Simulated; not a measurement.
**SiC (Moissanite): a point defect seen from the nuclei (Mn on a Si site)**

Wanted: the field gradients around Mn on a Si site in SiC (Moissanite), cell charge -2, before and after the neighbours move. The cell is a supercell built from a COD entry. Planned: a single point, then a relaxation, then a check of n_extra_bands.

Program: an electronic-structure code. Level of theory: DFT, PBE, plane-wave PAW, default files, scalar-relativistic, as far as a step names no other. These are calculated values, not measurements.

### 1 The system as given

The structure is trigonal, space group P3m1 (No. 156). The conventional cell has a = 6.152 Å, b = 6.152 Å, c = 10.096 Å, α = 90.00°, β = 90.00°, γ = 120.00°. Mn (site symmetry 3m) has 4 C at 1.87 to 1.94 Å as nearest neighbours. Si (site symmetry 3m) has 4 C at 1.87 to 1.94 Å as nearest neighbours. Si (site symmetry m) is surrounded by 4 C at 1.87 to 1.94 Å. Only part of the 16 independent sites is listed.

Structure file:

```cif
data_structure
_symmetry_space_group_name_H-M 'P 1'
_symmetry_Int_Tables_number 1
_cell_length_a 6.1520
_cell_length_b 6.1520
_cell_length_c 10.0960
_cell_angle_alpha 90.000
_cell_angle_beta 90.000
_cell_angle_gamma 120.000
_cell_volume 330.91
loop_
_atom_site_label
_atom_site_type_symbol
_atom_site_fract_x
_atom_site_fract_y
_atom_site_fract_z
_atom_site_occupancy
Mn1 Mn 0.16667 0.33333 0.00000 1
Si1 Si 0.16667 0.33333 0.50000 1
Si2 Si 0.16667 0.83333 0.00000 1
Si3 Si 0.16667 0.83333 0.50000 1
Si4 Si 0.66667 0.33333 0.00000 1
Si5 Si 0.66667 0.33333 0.50000 1
Si6 Si 0.66667 0.83333 0.00000 1
Si7 Si 0.66667 0.83333 0.50000 1
Si8 Si 0.33333 0.16667 0.25000 1
Si9 Si 0.33333 0.16667 0.75000 1
Si10 Si 0.33333 0.66667 0.25000 1
Si11 Si 0.33333 0.66667 0.75000 1
Si12 Si 0.83333 0.16667 0.25000 1
Si13 Si 0.83333 0.16667 0.75000 1
Si14 Si 0.83333 0.66667 0.25000 1
Si15 Si 0.83333 0.66667 0.75000 1
C1 C 0.16667 0.33333 0.19250 1
C2 C 0.16667 0.33333 0.69250 1
C3 C 0.16667 0.83333 0.19250 1
C4 C 0.16667 0.83333 0.69250 1
C5 C 0.66667 0.33333 0.19250 1
C6 C 0.66667 0.33333 0.69250 1
C7 C 0.66667 0.83333 0.19250 1
C8 C 0.66667 0.83333 0.69250 1
C9 C 0.33333 0.16667 0.44250 1
C10 C 0.33333 0.16667 0.94250 1
C11 C 0.33333 0.66667 0.44250 1
C12 C 0.33333 0.66667 0.94250 1
C13 C 0.83333 0.16667 0.44250 1
C14 C 0.83333 0.16667 0.94250 1
C15 C 0.83333 0.66667 0.44250 1
C16 C 0.83333 0.66667 0.94250 1
```

Atom 1 of the input is the impurity.

### 2 First run, atoms as given

Input file input.yaml:

```yaml
crystal:
  lattice:
    - [6.152, 0.0, 0.0]
    - [-3.076, 5.327788284, 0.0]
    - [0.0, 0.0, 10.096]
  atoms:
    - { symbol: Mn, position: [0.1666666666, 0.3333333334, 0.0], spin: 5.0 }
    - { symbol: Si, position: [0.1666666666, 0.3333333334, 0.5] }
    - { symbol: Si, position: [0.1666666666, 0.8333333334, 0.0] }
    - { symbol: Si, position: [0.1666666666, 0.8333333334, 0.5] }
    - { symbol: Si, position: [0.6666666666, 0.3333333334, 0.0] }
    - { symbol: Si, position: [0.6666666666, 0.3333333334, 0.5] }
    - { symbol: Si, position: [0.6666666666, 0.8333333334, 0.0] }
    - { symbol: Si, position: [0.6666666666, 0.8333333334, 0.5] }
    - { symbol: Si, position: [0.3333333334, 0.1666666666, 0.25] }
    - { symbol: Si, position: [0.3333333334, 0.1666666666, 0.75] }
    - { symbol: Si, position: [0.3333333334, 0.6666666666, 0.25] }
    - { symbol: Si, position: [0.3333333334, 0.6666666666, 0.75] }
    - { symbol: Si, position: [0.8333333334, 0.1666666666, 0.25] }
    - { symbol: Si, position: [0.8333333334, 0.1666666666, 0.75] }
    - { symbol: Si, position: [0.8333333334, 0.6666666666, 0.25] }
    - { symbol: Si, position: [0.8333333334, 0.6666666666, 0.75] }
    - { symbol: C, position: [0.1666666666, 0.3333333334, 0.1925] }
    - { symbol: C, position: [0.1666666666, 0.3333333334, 0.6925] }
    - { symbol: C, position: [0.1666666666, 0.8333333334, 0.1925] }
    - { symbol: C, position: [0.1666666666, 0.8333333334, 0.6925] }
    - { symbol: C, position: [0.6666666666, 0.3333333334, 0.1925] }
    - { symbol: C, position: [0.6666666666, 0.3333333334, 0.6925] }
    - { symbol: C, position: [0.6666666666, 0.8333333334, 0.1925] }
    - { symbol: C, position: [0.6666666666, 0.8333333334, 0.6925] }
    - { symbol: C, position: [0.3333333334, 0.1666666666, 0.4425] }
    - { symbol: C, position: [0.3333333334, 0.1666666666, 0.9425] }
    - { symbol: C, position: [0.3333333334, 0.6666666666, 0.4425] }
    - { symbol: C, position: [0.3333333334, 0.6666666666, 0.9425] }
    - { symbol: C, position: [0.8333333334, 0.1666666666, 0.4425] }
    - { symbol: C, position: [0.8333333334, 0.1666666666, 0.9425] }
    - { symbol: C, position: [0.8333333334, 0.6666666666, 0.4425] }
    - { symbol: C, position: [0.8333333334, 0.6666666666, 0.9425] }
magnetization:
  spin_polarized: true
total_charge: -2
kpoints:
  mp_grid: { grid: [4, 4, 2] }
scf:
  occupations: { method: fermi_dirac, width: 0.01 }
hamiltonian:
  xc: pbe
  pseudopotentials: { kind: paw }
output:
  forces: true
  stress: true
  populations: true
  efg: { quadrupole_moments_barn: { Mn: 0.33 }, contact_densities: true }
```

The run is started by

```console
dft run input.yaml --threads 1 --pin off --max-ram 3072MiB --backend cpu --events-out ev --progress --plain --runs-dir out
```

What it wrote:

```text
Warning: RAYON_NUM_THREADS=1 ignored (pool sized by the plan → 1); use --threads N
Engine: dft, aarch64-unknown-linux-gnu
Pseudopotentials: kind: paw
Pseudopotential: Mn, paw, valence charge 15, recommended cutoff 420 eV (normal), Mn.paw
Pseudopotential: Si, paw, valence charge 4, recommended cutoff 420 eV (normal), Si.paw
Pseudopotential: C, paw, valence charge 4, recommended cutoff 420 eV (normal), C.paw
Functional definition: PBE
  parameter kappa = 0.804
  parameter beta = 0.06672455060314922
  exchange = pbe_x(kappa = kappa, mu = beta*pi^2/3)
  correlation = pbe_c(beta = beta)
Crystal: 32 atoms, lattice volume = 330.912 Å³
Basis set: ecut = 420 eV, 6459 PW (Γ), exchange–correlation on 90×90×144 points (8 copies of the dense FFT grid, shifted against one another)
Bands: 105, of which v1, the nominal top of the filled ones, is band 71 counted from 1 (70 counted from 0)
Symmetry: 6 space group operations
Space group: P3m1 (ITA 156), of the structure as read, at distance tolerance 6.9e-5 Å
Magnetic group: BNS 156.49 (UNI 1279), of the structure as read, at distance tolerance 6.9e-5 Å
k-points: 8 of 32 (time reversal used)
Non-local potential: Mn, projectors of the file, l = 0: 3, l = 1: 2, l = 2: 3, l = 3: 1
Non-local potential: Si, projectors of the file, l = 0: 2, l = 1: 2, l = 2: 2
Non-local potential: C, projectors of the file, l = 0: 2, l = 1: 2, l = 2: 1
PAW form: soft (Blöchl's): semilocal exchange-correlation on the pseudo side does not see the compensation charge
PAW one-centre angular grid: Mn, 590 points (default); XC on 64 Gauss nodes
PAW one-centre angular grid: Si, 110 points (default); XC on 64 Gauss nodes
PAW one-centre angular grid: C, 110 points (default); XC on 64 Gauss nodes
Initial density: superposition of atomic densities (chi_scale 0.1, normalization cell, long waves kept (reshape's long-wave potential 0.54 eV rms))
Starting moments: Σ|m| = 5 μB on 1 of 32 sites
Initial wavefunctions: pseudopotential atomic-orbital guess
Functional: x = pbe(κ = 0.804, μ = 0.2195149727645171), c = pbe(β = 0.06672455060314922)
SCF iter   1: F=—  HF=-17456.506540 eV  |F-HF|=—  |Δ(HF+E_count)|=         —  Δρ=7.47e-2 (↑7.47e-2 ↓7.43e-2)  dr2=9.48e1  dr2_m=6.17e-1  M=5.000 μB ∫|m|=5.024 μB  β_m=0.30  ethr=3.10e-3  ⟨swp⟩=6.1  Hψ=7433  notcnv=0  defer=107
Mixer restart at iter 1: flushing history
preconditioner: auto → Resta (q_TF=auto, 2.367 Å⁻¹)  ε∞=4.5  [insulator: Δε(μ)=1.008 eV  Ē_g=12.501 eV  σ=0.010 eV  W_gap=1.00  n_scr=72 (ndim 8)  ℏωp=23.5 eV  f_vac=0.000  D(μ)=0.00/eV (n_scr^D=0)  ε∞_Penn≈4.5]
spin=Collinear: Resta preconditioning applied to the charge; magnetization (m = ρ↑ − ρ↓) channel mixes plain (no charge-response kernel on spin).
SCF iter   2: F=—  HF=-17437.584371 eV  |F-HF|=—  |Δ(HF+E_count)|=    1.89e1  Δρ=4.33e-2 (↑4.27e-2 ↓4.33e-2)  dr2=3.03e1  dr2_m=5.21e-1  M=5.000 μB ∫|m|=5.036 μB  β_m=0.49  ethr=3.10e-3  ⟨swp⟩=3.0  Hψ=3154  notcnv=0  defer=442
SCF iter   3: F=—  HF=-17430.504597 eV  |F-HF|=—  |Δ(HF+E_count)|=    7.08e0  Δρ=2.09e-2 (↑2.09e-2 ↓1.64e-2)  dr2=1.58e0  dr2_m=6.68e-1  M=4.211 μB ∫|m|=4.355 μB  β_m=0.74  ethr=3.10e-3  ⟨swp⟩=3.1  Hψ=3085  notcnv=0  defer=446
SCF iter   4: F=—  HF=-17430.363496 eV  |F-HF|=—  |Δ(HF+E_count)|=   1.41e-1  Δρ=7.37e-3 (↑7.10e-3 ↓7.37e-3)  dr2=1.35e0  dr2_m=2.67e-3  M=4.510 μB ∫|m|=4.606 μB  β_m=0.75  ethr=1.12e-3  ⟨swp⟩=3.1  Hψ=2720  notcnv=0  defer=427
SCF iter   5: F=—  HF=-17430.326970 eV  |F-HF|=—  |Δ(HF+E_count)|=   3.65e-2  Δρ=3.40e-3 (↑3.40e-3 ↓2.90e-3)  dr2=2.19e-1  dr2_m=2.92e-3  M=4.422 μB ∫|m|=4.550 μB  β_m=0.64  ethr=9.56e-4  ⟨swp⟩=2.8  Hψ=2978  notcnv=0  defer=427
SCF iter   6: F=—  HF=-17430.304486 eV  |F-HF|=—  |Δ(HF+E_count)|=   2.25e-2  Δρ=2.43e-3 (↑2.43e-3 ↓7.78e-4)  dr2=5.64e-2  dr2_m=6.18e-3  M=4.399 μB ∫|m|=4.536 μB  β_m=0.61  ethr=1.55e-4  ⟨swp⟩=3.2  Hψ=3258  notcnv=0  defer=411
SCF iter   7: F=—  HF=-17430.298957 eV  |F-HF|=—  |Δ(HF+E_count)|=   5.53e-3  Δρ=4.21e-4 (↑4.21e-4 ↓3.88e-4)  dr2=2.20e-3  dr2_m=4.69e-5  M=4.299 μB ∫|m|=4.470 μB  β_m=0.81  ethr=4.00e-5  ⟨swp⟩=2.6  Hψ=1868  notcnv=0  defer=411
SCF iter   8: F=—  HF=-17430.300634 eV  |F-HF|=—  |Δ(HF+E_count)|=   1.68e-3  Δρ=1.95e-4 (↑1.90e-4 ↓1.95e-4)  dr2=1.24e-3  dr2_m=6.84e-6  M=4.285 μB ∫|m|=4.472 μB  β_m=0.86  ethr=1.56e-6  ⟨swp⟩=2.3  Hψ=2841  notcnv=0  defer=411
SCF iter   9: F=—  HF=-17430.300667 eV  |F-HF|=—  |Δ(HF+E_count)|=   3.30e-5  Δρ=1.28e-4 (↑1.28e-4 ↓6.86e-5)  dr2=8.04e-5  dr2_m=2.35e-5  M=4.296 μB ∫|m|=4.483 μB  β_m=0.89  ethr=8.77e-7  ⟨swp⟩=2.0  Hψ=1984  notcnv=0  defer=411
SCF iter  10: F=—  HF=-17430.300957 eV  |F-HF|=—  |Δ(HF+E_count)|=   2.91e-4  Δρ=1.05e-4 (↑1.05e-4 ↓2.12e-5)  dr2=6.73e-5  dr2_m=9.20e-6  M=4.297 μB ∫|m|=4.485 μB  β_m=0.95  ethr=5.70e-8  ⟨swp⟩=2.1  Hψ=2277  notcnv=0  defer=411
SCF iter  11: F=—  HF=-17430.300954 eV  |F-HF|=—  |Δ(HF+E_count)|=   3.22e-6  Δρ=2.41e-5 (↑2.41e-5 ↓7.89e-6)  dr2=2.78e-6  dr2_m=3.54e-7  M=4.295 μB ∫|m|=4.483 μB  β_m=0.86  ethr=4.77e-8  ⟨swp⟩=1.9  Hψ=1737  notcnv=0  defer=411
SCF iter  12: F=—  HF=-17430.300954 eV  |F-HF|=—  |Δ(HF+E_count)|=   3.80e-7  Δρ=3.64e-6 (↑3.64e-6 ↓2.78e-6)  dr2=6.82e-8  dr2_m=2.21e-8  M=4.295 μB ∫|m|=4.483 μB  β_m=0.87  ethr=1.97e-9  ⟨swp⟩=2.0  Hψ=2797  notcnv=0  defer=411
SCF iter  13: F=-17430.300954 eV  HF=-17430.300954 eV  |F-HF|=3.38e-8  |Δ(HF+E_count)|=   3.06e-9  Δρ=2.00e-6 (↑1.35e-6 ↓2.00e-6)  dr2=4.19e-8  dr2_m=8.63e-10  M=4.295 μB ∫|m|=4.483 μB  ethr=4.84e-11  ⟨swp⟩=11.8  Hψ=9995  notcnv=0
SCF 1 converged in 13 iterations: F = -17430.300954 eV  dr2 = 4.19e-8
SCF converged after 13 iterations
Magnetization: 4.2948 μB (72.6474 up, 68.3526 down)
Absolute magnetization: 4.4849 μB (∫|ρ↑−ρ↓|, with the PAW one-centre terms)
Spin contamination: 0.1848 ħ² per cell (⟨S²⟩ above its minimum at these occupations)
Per-site moments (μB) at R_I (Å): [(2.6628880085318514, 0.7707161307848719), (0.000760580251305452, 0.7707161307848719), (0.022749297793801332, 0.7707161307848718), (0.0006762615691280891, 0.7707161307848718), (0.02274929779380143, 0.7707161307848719), (0.0006762615691280831, 0.7707161307848719), (0.022749297793801183, 0.7707161307848718), (0.0006762615691280657, 0.7707161307848718), (0.00960796836333404, 0.7707161307848718), (0.011760676709126889, 0.7707161307848718), (0.009607968363334007, 0.7707161307848719), (0.011760676709126883, 0.7707161307848719), (0.009607968363334106, 0.7707161307848718), (0.01176067670912696, 0.7707161307848718), (0.0018152224424848684, 0.7707161307848719), (0.0015210229324822983, 0.7707161307848719), (0.002322324382864976, 0.7707161307848719), (0.009437704233672023, 0.7707161307848719), (0.0023484373078746464, 0.7707161307848718), (0.008581918152716554, 0.7707161307848718), (0.0023484373078746664, 0.7707161307848719), (0.008581918152716647, 0.7707161307848719), (0.002348437307874719, 0.7707161307848718), (0.008581918152716536, 0.7707161307848718), (0.007656316162544039, 0.7707161307848718), (0.014458280609896491, 0.7707161307848718), (0.007656316162544181, 0.7707161307848719), (0.01445828060989666, 0.7707161307848719), (0.007656316162544078, 0.7707161307848718), (0.014458280609896566, 0.7707161307848718), (0.00569484693376567, 0.7707161307848719), (0.00782285949929277, 0.7707161307848719)]
Free energy (F): -17430.300954 eV
Harris-Foulkes:  -17430.300954 eV  (|F-HF|=3.38e-8)
Internal energy: -17430.299079 eV  (E = F + TS)
E sigma→0 (E₀):  -17430.300016 eV
Entropy (-TS):   -0.001875 eV (-0.059 meV/atom)
Fermi energy:    12.493172 eV
--- Per-component energies (eV) ---
[... 15 lines left out ...]
--- Forces (eV/Å), atoms counted from 1 ---
  atom   1  Mn     0.00000000     0.00000000     1.18074200
  atom   2  Si     0.00000000    -0.00000000     0.63919189
  atom   3  Si     0.60188748     0.34749990     0.19641768
  atom   4  Si     0.10590702     0.06114545     0.97552803
  atom   5  Si     0.00000000    -0.69499979     0.19641768
  atom   6  Si     0.00000000    -0.12229089     0.97552803
[... 26 lines left out ...]
  max |Σ_I F_I| component: 5.07e-5 eV/Å
--- Stress (GPa, compression-positive) ---
        3.361080      -0.000000       0.000000
        0.000000       3.361080       0.000000
        0.000000       0.000000      -1.272492
  P = ⅓ Tr σ = 1.8166 GPa (18.166 kbar)
--- PAW observables at the nuclei: V_zz in 10²¹ V/m², potentials from the cell's mean, atoms counted from 1 ---
  atom   1  Mn V_zz =    +0.538247   η = 0.0000   by run symmetry: allowed   C_q = +4.2949 MHz
            electrostatic potential = -3032.319174 V   contact ρ = 87804.686712 e/Å³   contact ρ_s (e/Å³): all electrons -1.532944, valence +5.030146
  atom   2  Si V_zz =    +1.166569   η = 0.0000   by run symmetry: allowed
            electrostatic potential = -1361.990606 V   contact ρ = 12807.502500 e/Å³   contact ρ_s (e/Å³): all electrons -0.004698, valence -0.004437
  atom   3  Si V_zz =    +2.375357   η = 0.1876   by run symmetry: allowed
            electrostatic potential = -1362.693495 V   contact ρ = 12807.728611 e/Å³   contact ρ_s (e/Å³): all electrons +0.881206, valence +0.881039
  atom   4  Si V_zz =    +1.368574   η = 0.0212   by run symmetry: allowed
            electrostatic potential = -1361.948858 V   contact ρ = 12807.439645 e/Å³   contact ρ_s (e/Å³): all electrons +0.026477, valence +0.026443
  atom   5  Si V_zz =    +2.375357   η = 0.1876   by run symmetry: allowed
            electrostatic potential = -1362.693495 V   contact ρ = 12807.728611 e/Å³   contact ρ_s (e/Å³): all electrons +0.881205, valence +0.881039
  atom   6  Si V_zz =    +1.368574   η = 0.0212   by run symmetry: allowed
            electrostatic potential = -1361.948858 V   contact ρ = 12807.439645 e/Å³   contact ρ_s (e/Å³): all electrons +0.026477, valence +0.026443
  atom   7  Si V_zz =    +2.375357   η = 0.1876   by run symmetry: allowed
            electrostatic potential = -1362.693495 V   contact ρ = 12807.728611 e/Å³   contact ρ_s (e/Å³): all electrons +0.881206, valence +0.881039
  atom   8  Si V_zz =    +1.368574   η = 0.0212   by run symmetry: allowed
            electrostatic potential = -1361.948858 V   contact ρ = 12807.439645 e/Å³   contact ρ_s (e/Å³): all electrons +0.026477, valence +0.026443
  atom   9  Si V_zz =    +2.405748   η = 0.3685   by run symmetry: allowed
            electrostatic potential = -1362.269981 V   contact ρ = 12807.417106 e/Å³   contact ρ_s (e/Å³): all electrons +0.352506, valence +0.352964
  atom  10  Si V_zz =    +0.539318   η = 0.3975   by run symmetry: allowed
            electrostatic potential = -1362.276369 V   contact ρ = 12807.691884 e/Å³   contact ρ_s (e/Å³): all electrons +0.428498, valence +0.428698
  atom  11  Si V_zz =    +2.405748   η = 0.3685   by run symmetry: allowed
            electrostatic potential = -1362.269981 V   contact ρ = 12807.417106 e/Å³   contact ρ_s (e/Å³): all electrons +0.352506, valence +0.352964
  atom  12  Si V_zz =    +0.539318   η = 0.3975   by run symmetry: allowed
            electrostatic potential = -1362.276369 V   contact ρ = 12807.691884 e/Å³   contact ρ_s (e/Å³): all electrons +0.428497, valence +0.428698
  atom  13  Si V_zz =    +2.405748   η = 0.3685   by run symmetry: allowed
            electrostatic potential = -1362.269981 V   contact ρ = 12807.417106 e/Å³   contact ρ_s (e/Å³): all electrons +0.352506, valence +0.352964
  atom  14  Si V_zz =    +0.539318   η = 0.3975   by run symmetry: allowed
            electrostatic potential = -1362.276369 V   contact ρ = 12807.691884 e/Å³   contact ρ_s (e/Å³): all electrons +0.428498, valence +0.428698
  atom  15  Si V_zz =    +2.080468   η = 0.0000   by run symmetry: allowed
            electrostatic potential = -1362.062166 V   contact ρ = 12807.438385 e/Å³   contact ρ_s (e/Å³): all electrons +0.055398, valence +0.055619
  atom  16  Si V_zz =    +1.194391   η = 0.0000   by run symmetry: allowed
            electrostatic potential = -1362.061128 V   contact ρ = 12807.392466 e/Å³   contact ρ_s (e/Å³): all electrons +0.025501, valence +0.026030
  atom  17  C  V_zz =    -1.230035   η = 0.0000   by run symmetry: allowed
            electrostatic potential = -419.374370 V   contact ρ = 867.482042 e/Å³   contact ρ_s (e/Å³): all electrons -0.061707, valence -0.064286
  atom  18  C  V_zz =    +0.146268   η = 0.0000   by run symmetry: allowed
            electrostatic potential = -418.731487 V   contact ρ = 867.158473 e/Å³   contact ρ_s (e/Å³): all electrons +0.158283, valence +0.160193
  atom  19  C  V_zz =    -0.172801   η = 0.4933   by run symmetry: allowed
            electrostatic potential = -418.777013 V   contact ρ = 866.969973 e/Å³   contact ρ_s (e/Å³): all electrons +0.003394, valence +0.005699
  atom  20  C  V_zz =    +0.255501   η = 0.1185   by run symmetry: allowed
            electrostatic potential = -418.653812 V   contact ρ = 867.065065 e/Å³   contact ρ_s (e/Å³): all electrons +0.080942, valence +0.086081
  atom  21  C  V_zz =    -0.172801   η = 0.4933   by run symmetry: allowed
            electrostatic potential = -418.777013 V   contact ρ = 866.969973 e/Å³   contact ρ_s (e/Å³): all electrons +0.003394, valence +0.005699
  atom  22  C  V_zz =    +0.255501   η = 0.1185   by run symmetry: allowed
            electrostatic potential = -418.653812 V   contact ρ = 867.065065 e/Å³   contact ρ_s (e/Å³): all electrons +0.080942, valence +0.086081
  atom  23  C  V_zz =    -0.172801   η = 0.4933   by run symmetry: allowed
            electrostatic potential = -418.777013 V   contact ρ = 866.969973 e/Å³   contact ρ_s (e/Å³): all electrons +0.003394, valence +0.005699
  atom  24  C  V_zz =    +0.255501   η = 0.1185   by run symmetry: allowed
            electrostatic potential = -418.653812 V   contact ρ = 867.065065 e/Å³   contact ρ_s (e/Å³): all electrons +0.080942, valence +0.086081
  atom  25  C  V_zz =    -0.131494   η = 0.2871   by run symmetry: allowed
            electrostatic potential = -418.566046 V   contact ρ = 867.062388 e/Å³   contact ρ_s (e/Å³): all electrons +0.065186, valence +0.070310
  atom  26  C  V_zz =    -1.475617   η = 0.4854   by run symmetry: allowed
            electrostatic potential = -419.655529 V   contact ρ = 867.675340 e/Å³   contact ρ_s (e/Å³): all electrons -0.009281, valence -0.003219
  atom  27  C  V_zz =    -0.131494   η = 0.2871   by run symmetry: allowed
            electrostatic potential = -418.566046 V   contact ρ = 867.062388 e/Å³   contact ρ_s (e/Å³): all electrons +0.065186, valence +0.070310
  atom  28  C  V_zz =    -1.475617   η = 0.4854   by run symmetry: allowed
            electrostatic potential = -419.655529 V   contact ρ = 867.675340 e/Å³   contact ρ_s (e/Å³): all electrons -0.009281, valence -0.003219
  atom  29  C  V_zz =    -0.131494   η = 0.2871   by run symmetry: allowed
            electrostatic potential = -418.566046 V   contact ρ = 867.062388 e/Å³   contact ρ_s (e/Å³): all electrons +0.065186, valence +0.070310
  atom  30  C  V_zz =    -1.475617   η = 0.4854   by run symmetry: allowed
            electrostatic potential = -419.655529 V   contact ρ = 867.675340 e/Å³   contact ρ_s (e/Å³): all electrons -0.009281, valence -0.003219
  atom  31  C  V_zz =    +0.044194   η = 0.0000   by run symmetry: allowed
            electrostatic potential = -418.489386 V   contact ρ = 867.034995 e/Å³   contact ρ_s (e/Å³): all electrons +0.028495, valence +0.033519
  atom  32  C  V_zz =    +0.630327   η = 0.0000   by run symmetry: allowed
            electrostatic potential = -419.034945 V   contact ρ = 867.035031 e/Å³   contact ρ_s (e/Å³): all electrons +0.038326, valence +0.044481
--- Band table (eV; the first three rows and the last of 16) ---
[... 4 lines left out ...]
--- Löwdin populations: 32 sites ---
  site symbol       q [e]    m [muB]
[... 32 lines left out ...]
  spilling = 0.011296 (of n_electrons = 141.000000)
```

It took 1.7 min on 1 thread of Arm Neoverse V2, shared host; peak memory 0.9 GiB.

The run ends with no gap over 0.1 eV on the mesh, largest force 3.041 eV/Å, pressure 1.8 GPa, net moment 4.29 μB.

The printed gradients, by site: 11 of 16, those nearest the defect, the farthest of each element and the two largest gradients.

```tsv
site	atoms	distance from the defect (Å)	V_zz (10²¹ V/m²)	η	C_Q (MHz)	m (μB)	B_c (T)
Mn	1	0.00	0.54	0.00	4.29 (⁵⁵Mn)	2.66	-11.9
C26	26, 28, 30	1.87	-1.48	0.49	–	0.01	-0.1
C17	17	1.94	-1.23	0.00	–	0.00	-0.5
Si3	3, 5, 7	3.08	2.38	0.19	–	0.02	6.8
Si9	9, 11, 13	3.09	2.41	0.37	–	0.01	2.7
Si10	10, 12, 14	3.09	0.54	0.40	–	0.01	3.3
C18	18	3.10	0.15	0.00	–	0.01	1.2
C32	32	3.60	0.63	0.00	–	0.01	0.3
C19	19, 21, 23	3.64	-0.17	0.49	–	0.00	0.0
C31	31	5.71	0.044	0.00	–	0.01	0.2
Si4	4, 6, 8	5.91	1.37	0.02	–	0.00	0.2
```

V_zz is the principal component of the electric field gradient with the largest magnitude, η = (V_xx − V_yy)/V_zz and C_Q = eQV_zz/h. Nuclear quadrupole moments: year-2017 set (Pyykkö). A dash under C_Q marks elements without a common quadrupolar isotope.

B_c = (2μ₀/3) μB (ρ↑ − ρ↓) at the nucleus, 7.77 T per e/Å³, positive along the run's up direction; orbital and dipolar fields are not in it. One atom of each site is listed; partners with reversed moments have reversed fields.

Direction of the V_zz axis (Cartesian unit vector):

```tsv
site	atom	x	y	z
Mn	1	0.00	0.00	1.00
Si2	2	0.00	0.00	1.00
Si3	3	0.11	0.07	0.99
Si4	4	0.02	0.01	1.00
Si9	9	0.01	-0.01	1.00
Si10	10	-0.25	0.14	0.96
Si15	15	0.00	0.00	1.00
Si16	16	0.00	0.00	1.00
C17	17	0.00	0.00	1.00
C18	18	0.00	0.00	1.00
```

(Continued in part 2 of 3.)
